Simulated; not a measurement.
# AlClF2 (SMILES [F][Al]([F])[Cl]): energies and forces away from the minimum

Aim: displace all atoms at random from the minimum and see how well density functionals give the CCSD(T) energy and forces there.

Computed with an electronic-structure code, Gaussian basis. Level: single points with forces in def2-TZVPP.

Levels: PBE-D4, r2SCAN-D4, PBE0-D4, wB97M-V, Hartree-Fock, MP2, CCSD, CCSD(T). Each coordinate is moved by a Gaussian draw of the width named (0.7 of it for atoms other than hydrogen): 0.02, 0.12, 0.12, 0.06 Å.

Correlated methods freeze the cores.

11 further runs of the same task are left out: 1 that didn't finish, 10 set aside as unsound or not needed.

## Step 1: Starting geometry

The minimum, relaxed at PBE0-D4: SMILES `[F][Al]([F])[Cl]`, 4 atoms, charge 0, spin multiplicity 1.

Atoms are counted from 1 here; the program's logs count them from 0.

Bond lengths: F1–Al2 1.631 Å, Al2–F3 1.631 Å, Al2–Cl4 2.061 Å. Angles: F1–Al2–F3 119.0°, F1–Al2–Cl4 120.5°, F3–Al2–Cl4 120.5°.

Geometry (Å):

| atom | x (Å) | y (Å) | z (Å) |
| --- | --- | --- | --- |
| F1 | 1.01218 | 0.70639 | 1.14391 |
| Al2 | 0.08331 | -0.06591 | 0.04848 |
| F3 | 0.28710 | -1.66890 | -0.17092 |
| Cl4 | -1.32709 | 0.96813 | -1.04177 |

Energies of the minimum (eV), from earlier single points: PBE-D4 -24548.54195, r2SCAN-D4 -24558.85804, PBE0-D4 -24550.12294, B3LYP-D4 -24563.64220, wB97M-V -24560.37379, CCSD(T) -24529.46291.

## Step 2: Structure 1, width 0.02 Å

File ccsdt-tzvpp/in.yaml:

```yaml
crystal:
  periodic: [false, false, false]
  atoms:
    - {symbol: F, position_ang: [1.008712, 0.725913, 1.118662]}
    - {symbol: Al, position_ang: [0.069294, -0.063250, 0.049571]}
    - {symbol: F, position_ang: [0.305836, -1.638727, -0.173074]}
    - {symbol: Cl, position_ang: [-1.325026, 0.967770, -1.045445]}
basis:
  gaussian: {orbitals: def2-TZVPP}
correlation: {method: ccsd_t}
output: {forces: true}
```

The command line of these runs was not kept.

Log:

```text
Functional definition: HF
  name "HF"
  cite "Fock, Z. Phys. 61, 126 (1930) doi:10.1007/BF01340294"
  parent pbe
  exchange = exact_x
  correlation = 0
921 factors; integrals over basis functions are off by at most 8.5e-4 eV
mean field evaluation 1: about -24504.9435 eV, gradient 4.1e1 eV
mean field evaluation 2: about -24505.0392 eV, gradient 4.1e1 eV
mean field evaluation 4: about -24507.7403 eV, gradient 1.6e0 eV
mean field evaluation 8: about -24507.7775 eV, gradient 1.9e-1 eV
mean field evaluation 16: about -24506.6031 eV, gradient 2.9e1 eV
mean field -24507.77763292 eV, -900.6442160414 hartree, gradient 7.4e-6 eV, S^2 0.000000; 0 other end points of the search recorded, 0 dependent functions left out
12 core orbitals not correlated: weight in the atoms' cores, before any rotation towards them, 1.000 or more for the frozen orbitals, at most 0.000 for the correlated occupied ones
reference -24507.77763292 eV, -900.6442160414 hartree; 12, 12 occupied and 122, 122 virtual orbitals, 921 factors
second order -20.59013161 eV of doubles, -0.00000000 eV of singles
cycle   1  -20.56674710 eV  change    2.3e-2 eV  update   8.8e-2
cycle   2  -20.93113505 eV  change   -3.6e-1 eV  update   2.5e-2
cycle   3  -21.02627222 eV  change   -9.5e-2 eV  update   1.3e-2
cycle   4  -21.01458418 eV  change    1.2e-2 eV  update   2.7e-3
cycle   5  -21.01213145 eV  change    2.5e-3 eV  update   1.0e-3
cycle   6  -21.01269321 eV  change   -5.6e-4 eV  update   2.9e-4
cycle   7  -21.01258687 eV  change    1.1e-4 eV  update   8.4e-5
cycle   8  -21.01253542 eV  change    5.1e-5 eV  update   2.3e-5
cycle   9  -21.01254027 eV  change   -4.8e-6 eV  update   7.1e-6
perturbative correction -0.65710309 eV, -0.0241480931 hartree
the calculation of the forces begins
working
Total energy: -24529.44727628 eV, -901.4405607468 hartree
Atom 0 at     1.008712     0.725913     1.118662 Å, force     0.112660     0.103399     0.193752 eV/Å
Atom 1 at     0.069294    -0.063250     0.049571 Å, force     0.096925     0.584796     0.095485 eV/Å
Atom 2 at     0.305836    -1.638727    -0.173074 Å, force     0.082907    -0.858426    -0.099969 eV/Å
Atom 3 at    -1.325026     0.967770    -1.045445 Å, force    -0.292492     0.170231    -0.189268 eV/Å
Dipole moment:    -0.090015     0.020400    -0.032844 e Å
```

It took 2.6 min on 2 threads, shared host; peak memory 1.4 GiB.

The other levels were run on the same coordinates; their logs were not kept, and their results stand in the tables.

| method | RMS force component (eV/Å) | RMS error against CCSD(T) (eV/Å) | angle to CCSD(T) forces (°) | dipole (D) |
| --- | --- | --- | --- | --- |
| PBE-D4 | 0.504 | 0.214 | 17.8 | 0.49 |
| r2SCAN-D4 | 0.311 | 0.051 | 8.3 | 0.46 |
| PBE0-D4 | 0.283 | 0.073 | 10.2 | 0.51 |
| wB97M-V | 0.335 | 0.054 | 9.3 | 0.48 |
| CCSD(T) | 0.332 | reference | reference | 0.47 |

## Step 3: Structure 2, width 0.12 Å

File ccsdt-tzvpp/in.yaml:

```yaml
crystal:
  periodic: [false, false, false]
  atoms:
    - {symbol: F, position_ang: [0.937749, 0.611121, 1.188085]}
    - {symbol: Al, position_ang: [0.031706, -0.047975, 0.089891]}
    - {symbol: F, position_ang: [0.424171, -1.645162, -0.210746]}
    - {symbol: Cl, position_ang: [-1.322838, 0.996502, -1.127113]}
basis:
  gaussian: {orbitals: def2-TZVPP}
correlation: {method: ccsd_t}
output: {forces: true}
```

Log:

```text
[... 6 set-up lines as earlier in the session ...]
918 factors; integrals over basis functions are off by at most 7.4e-4 eV
mean field evaluation 1: about -24504.7626 eV, gradient 4.1e1 eV
mean field evaluation 2: about -24504.8546 eV, gradient 4.2e1 eV
mean field evaluation 4: about -24507.6033 eV, gradient 1.6e0 eV
mean field evaluation 8: about -24507.6413 eV, gradient 2.1e-1 eV
mean field evaluation 16: about -24504.7628 eV, gradient 4.1e1 eV
mean field -24507.64145703 eV, -900.6392116699 hartree, gradient 4.8e-6 eV, S^2 0.000000; 0 other end points of the search recorded, 0 dependent functions left out
12 core orbitals not correlated: weight in the atoms' cores, before any rotation towards them, 1.000 or more for the frozen orbitals, at most 0.000 for the correlated occupied ones
reference -24507.64145703 eV, -900.6392116699 hartree; 12, 12 occupied and 122, 122 virtual orbitals, 918 factors
second order -20.59539551 eV of doubles, -0.00000000 eV of singles
cycle   1  -20.56878888 eV  change    2.7e-2 eV  update   8.9e-2
cycle   2  -20.93513727 eV  change   -3.7e-1 eV  update   2.6e-2
cycle   3  -21.03151762 eV  change   -9.6e-2 eV  update   1.3e-2
cycle   4  -21.02009597 eV  change    1.1e-2 eV  update   2.9e-3
cycle   5  -21.01728485 eV  change    2.8e-3 eV  update   1.1e-3
cycle   6  -21.01787262 eV  change   -5.9e-4 eV  update   3.2e-4
cycle   7  -21.01778131 eV  change    9.1e-5 eV  update   9.7e-5
cycle   8  -21.01771753 eV  change    6.4e-5 eV  update   2.9e-5
cycle   9  -21.01772298 eV  change   -5.4e-6 eV  update   9.2e-6
perturbative correction -0.65977330 eV, -0.0242462214 hartree
the calculation of the forces begins
working
Total energy: -24529.31895330 eV, -901.4358449644 hartree
Atom 0 at     0.937749     0.611121     1.188085 Å, force     1.173670     1.263597     1.795031 eV/Å
Atom 1 at     0.031706    -0.047975     0.089891 Å, force    -0.948648    -1.886156    -2.318053 eV/Å
Atom 2 at     0.424171    -1.645162    -0.210746 Å, force    -0.507771     0.903429     0.102773 eV/Å
Atom 3 at    -1.322838     0.996502    -1.127113 Å, force     0.282749    -0.280870     0.420249 eV/Å
Dipole moment:    -0.160868     0.115645     0.050710 e Å
```

Run time: 2.1 min. Hardware: 2 threads, shared host; peak memory 1.4 GiB.

| method | RMS force component (eV/Å) | RMS error against CCSD(T) (eV/Å) | angle to CCSD(T) forces (°) | dipole (D) |
| --- | --- | --- | --- | --- |
| PBE-D4 | 1.268 | 0.220 | 9.8 | 0.94 |
| r2SCAN-D4 | 1.187 | 0.047 | 2.1 | 0.94 |
| PBE0-D4 | 1.171 | 0.073 | 3.1 | 0.99 |
| wB97M-V | 1.202 | 0.049 | 2.3 | 0.97 |
| CCSD(T) | 1.206 | reference | reference | 0.98 |

## Step 4: Structure 3, width 0.12 Å

File ccsdt-tzvpp/in.yaml:

```yaml
crystal:
  periodic: [false, false, false]
  atoms:
    - {symbol: F, position_ang: [1.132637, 0.771281, 1.044074]}
    - {symbol: Al, position_ang: [0.112161, -0.213474, -0.077424]}
    - {symbol: F, position_ang: [0.074381, -1.753996, -0.282968]}
    - {symbol: Cl, position_ang: [-1.477421, 1.156470, -0.914785]}
basis:
  gaussian: {orbitals: def2-TZVPP}
correlation: {method: ccsd_t}
output: {forces: true}
```

Log:

```text
[... 6 set-up lines as earlier in the session ...]
919 factors; integrals over basis functions are off by at most 9.2e-4 eV
mean field evaluation 1: about -24503.7476 eV, gradient 4.2e1 eV
mean field evaluation 2: about -24503.8253 eV, gradient 4.2e1 eV
mean field evaluation 4: about -24506.7839 eV, gradient 1.8e0 eV
mean field evaluation 8: about -24506.8265 eV, gradient 2.4e-1 eV
mean field evaluation 16: about -24503.7478 eV, gradient 4.2e1 eV
mean field -24506.82681121 eV, -900.6092739882 hartree, gradient 6.2e-6 eV, S^2 0.000000; 0 other end points of the search recorded, 0 dependent functions left out
12 core orbitals not correlated: weight in the atoms' cores, before any rotation towards them, 1.000 or more for the frozen orbitals, at most 0.000 for the correlated occupied ones
reference -24506.82681121 eV, -900.6092739882 hartree; 12, 12 occupied and 122, 122 virtual orbitals, 919 factors
second order -20.73912088 eV of doubles, -0.00000000 eV of singles
cycle   1  -20.64165953 eV  change    9.7e-2 eV  update   9.7e-2
cycle   2  -21.02957338 eV  change   -3.9e-1 eV  update   3.0e-2
cycle   3  -21.13828897 eV  change   -1.1e-1 eV  update   1.5e-2
cycle   4  -21.12743980 eV  change    1.1e-2 eV  update   3.7e-3
cycle   5  -21.12288990 eV  change    4.5e-3 eV  update   1.5e-3
cycle   6  -21.12361040 eV  change   -7.2e-4 eV  update   4.6e-4
cycle   7  -21.12355950 eV  change    5.1e-5 eV  update   1.5e-4
cycle   8  -21.12344795 eV  change    1.1e-4 eV  update   5.1e-5
cycle   9  -21.12345871 eV  change   -1.1e-5 eV  update   1.9e-5
cycle  10  -21.12347590 eV  change   -1.7e-5 eV  update   7.6e-6
perturbative correction -0.68582558 eV, -0.0252036254 hartree
the calculation of the forces begins
working
Total energy: -24528.63611270 eV, -901.4107510350 hartree
Atom 0 at     1.132637     0.771281     1.044074 Å, force    -1.701216    -2.283795    -2.215923 eV/Å
Atom 1 at     0.112161    -0.213474    -0.077424 Å, force    -0.118969     6.616104     1.924827 eV/Å
Atom 2 at     0.074381    -1.753996    -0.282968 Å, force     0.200713    -2.785088    -0.374554 eV/Å
Atom 3 at    -1.477421     1.156470    -0.914785 Å, force     1.619472    -1.547221     0.665650 eV/Å
Dipole moment:     0.125953    -0.314763    -0.145130 e Å
```

Wall time 2.1 min (2 threads, shared host); peak memory 1.4 GiB.

| method | RMS force component (eV/Å) | RMS error against CCSD(T) (eV/Å) | angle to CCSD(T) forces (°) | dipole (D) |
| --- | --- | --- | --- | --- |
| PBE-D4 | 2.430 | 0.227 | 5.1 | 1.60 |
| r2SCAN-D4 | 2.434 | 0.052 | 0.5 | 1.73 |
| PBE0-D4 | 2.422 | 0.079 | 1.2 | 1.72 |
| wB97M-V | 2.454 | 0.042 | 0.7 | 1.75 |
| CCSD(T) | 2.482 | reference | reference | 1.77 |

## Step 5: Structure 4, width 0.06 Å

File ccsdt-tzvpp/in.yaml:

```yaml
crystal:
  periodic: [false, false, false]
  atoms:
    - {symbol: F, position_ang: [1.000993, 0.677182, 1.220421]}
    - {symbol: Al, position_ang: [0.077996, -0.071725, 0.054067]}
    - {symbol: F, position_ang: [0.231253, -1.677639, -0.174732]}
    - {symbol: Cl, position_ang: [-1.351339, 0.898954, -1.121337]}
basis:
  gaussian: {orbitals: def2-TZVPP}
correlation: {method: ccsd_t}
output: {forces: true}
```

Log:

```text
[... 6 set-up lines as earlier in the session ...]
918 factors; integrals over basis functions are off by at most 9.5e-4 eV
mean field evaluation 1: about -24504.8065 eV, gradient 4.1e1 eV
mean field evaluation 2: about -24504.8978 eV, gradient 4.2e1 eV
mean field evaluation 4: about -24507.6678 eV, gradient 1.6e0 eV
mean field evaluation 8: about -24507.7061 eV, gradient 1.9e-1 eV
mean field evaluation 16: about -24506.4807 eV, gradient 2.9e1 eV
mean field -24507.70628319 eV, -900.6415939873 hartree, gradient 8.8e-6 eV, S^2 0.000000; 0 other end points of the search recorded, 0 dependent functions left out
12 core orbitals not correlated: weight in the atoms' cores, before any rotation towards them, 1.000 or more for the frozen orbitals, at most 0.000 for the correlated occupied ones
reference -24507.70628319 eV, -900.6415939873 hartree; 12, 12 occupied and 122, 122 virtual orbitals, 918 factors
second order -20.65127400 eV of doubles, -0.00000000 eV of singles
cycle   1  -20.59956857 eV  change    5.2e-2 eV  update   9.1e-2
cycle   2  -20.97239531 eV  change   -3.7e-1 eV  update   2.7e-2
cycle   3  -21.07176776 eV  change   -9.9e-2 eV  update   1.3e-2
cycle   4  -21.05986549 eV  change    1.2e-2 eV  update   3.0e-3
cycle   5  -21.05706076 eV  change    2.8e-3 eV  update   1.1e-3
cycle   6  -21.05766261 eV  change   -6.0e-4 eV  update   3.2e-4
cycle   7  -21.05755263 eV  change    1.1e-4 eV  update   9.2e-5
cycle   8  -21.05749318 eV  change    5.9e-5 eV  update   2.6e-5
cycle   9  -21.05749860 eV  change   -5.4e-6 eV  update   8.0e-6
perturbative correction -0.66666628 eV, -0.0244995340 hartree
the calculation of the forces begins
working
Total energy: -24529.43044807 eV, -901.4399423214 hartree
Atom 0 at     1.000993     0.677182     1.220421 Å, force    -0.556433    -0.363489    -0.732589 eV/Å
Atom 1 at     0.077996    -0.071725     0.054067 Å, force     0.122201     0.518845     0.431266 eV/Å
Atom 2 at     0.231253    -1.677639    -0.174732 Å, force     0.128195    -0.134006     0.043488 eV/Å
Atom 3 at    -1.351339     0.898954    -1.121337 Å, force     0.306037    -0.021350     0.257835 eV/Å
Dipole moment:    -0.026955     0.068365    -0.052318 e Å
```

Run time: 2.1 min. Hardware: 2 threads, shared host; peak memory 1.4 GiB.

| method | RMS force component (eV/Å) | RMS error against CCSD(T) (eV/Å) | angle to CCSD(T) forces (°) | dipole (D) |
| --- | --- | --- | --- | --- |
| PBE-D4 | 0.325 | 0.222 | 36.5 | 0.46 |
| r2SCAN-D4 | 0.378 | 0.042 | 6.3 | 0.42 |
| PBE0-D4 | 0.395 | 0.061 | 8.4 | 0.47 |
| wB97M-V | 0.369 | 0.051 | 7.9 | 0.44 |
| CCSD(T) | 0.370 | reference | reference | 0.43 |

## Step 6: All structures together

Energy above the minimum (eV):

| structure | width (Å) | PBE-D4 | r2SCAN-D4 | PBE0-D4 | wB97M-V | Hartree-Fock | MP2 | CCSD | CCSD(T) |
| --- | --- | --- | --- | --- | --- | --- | --- | --- | --- |
| 1 | 0.02 | 0.028 | 0.013 | 0.011 | 0.015 | -0.006 | 0.019 | 0.012 | 0.016 |
| 2 | 0.12 | 0.146 | 0.143 | 0.144 | 0.146 | 0.130 | 0.150 | 0.143 | 0.144 |
| 3 | 0.12 | 0.725 | 0.827 | 0.839 | 0.825 | 0.944 | 0.821 | 0.852 | 0.827 |
| 4 | 0.06 | 0.012 | 0.036 | 0.039 | 0.034 | 0.065 | 0.029 | 0.038 | 0.032 |

Miss and cost, level by level (times from a shared host):

| method | mean energy error from CCSD(T) (eV) | mean time a point |
| --- | --- | --- |
| PBE-D4 | 0.034 | 4.7 s |
| r2SCAN-D4 | 0.002 | 4.1 s |
| PBE0-D4 | 0.006 | 3.8 s |
| wB97M-V | 0.001 | 9.9 s |
| Hartree-Fock | 0.047 | part of the CCSD(T) run |
| MP2 | 0.005 | part of the CCSD(T) run |
| CCSD | 0.009 | part of the CCSD(T) run |
| CCSD(T) | 0 | 2.2 min |

The best functional, wB97M-V, misses by 0.001 eV and takes 9.9 s a point, against 2.2 min for CCSD(T).

## Step 7: Summary of results

| quantity | value |
| --- | --- |
| energy above the minimum, CCSD(T) | 0.016, 0.144, 0.827, 0.032 eV |
| mean energy error | PBE-D4 0.034, r2SCAN-D4 0.002, PBE0-D4 0.006, wB97M-V 0.001, Hartree-Fock 0.047, MP2 0.005, CCSD 0.009 eV |
| mean RMS force error | PBE-D4 0.221, r2SCAN-D4 0.048, PBE0-D4 0.072, wB97M-V 0.049 eV/Å |
| largest T1 diagnostic | 0.013 |

**Reading.** wB97M-V gives the best energies and Hartree-Fock the worst. For forces r2SCAN-D4 is best, off by 4 % of the typical force, and PBE-D4 worst (20 %); with few structures and a triple-zeta reference, gaps of a few points rank nothing.
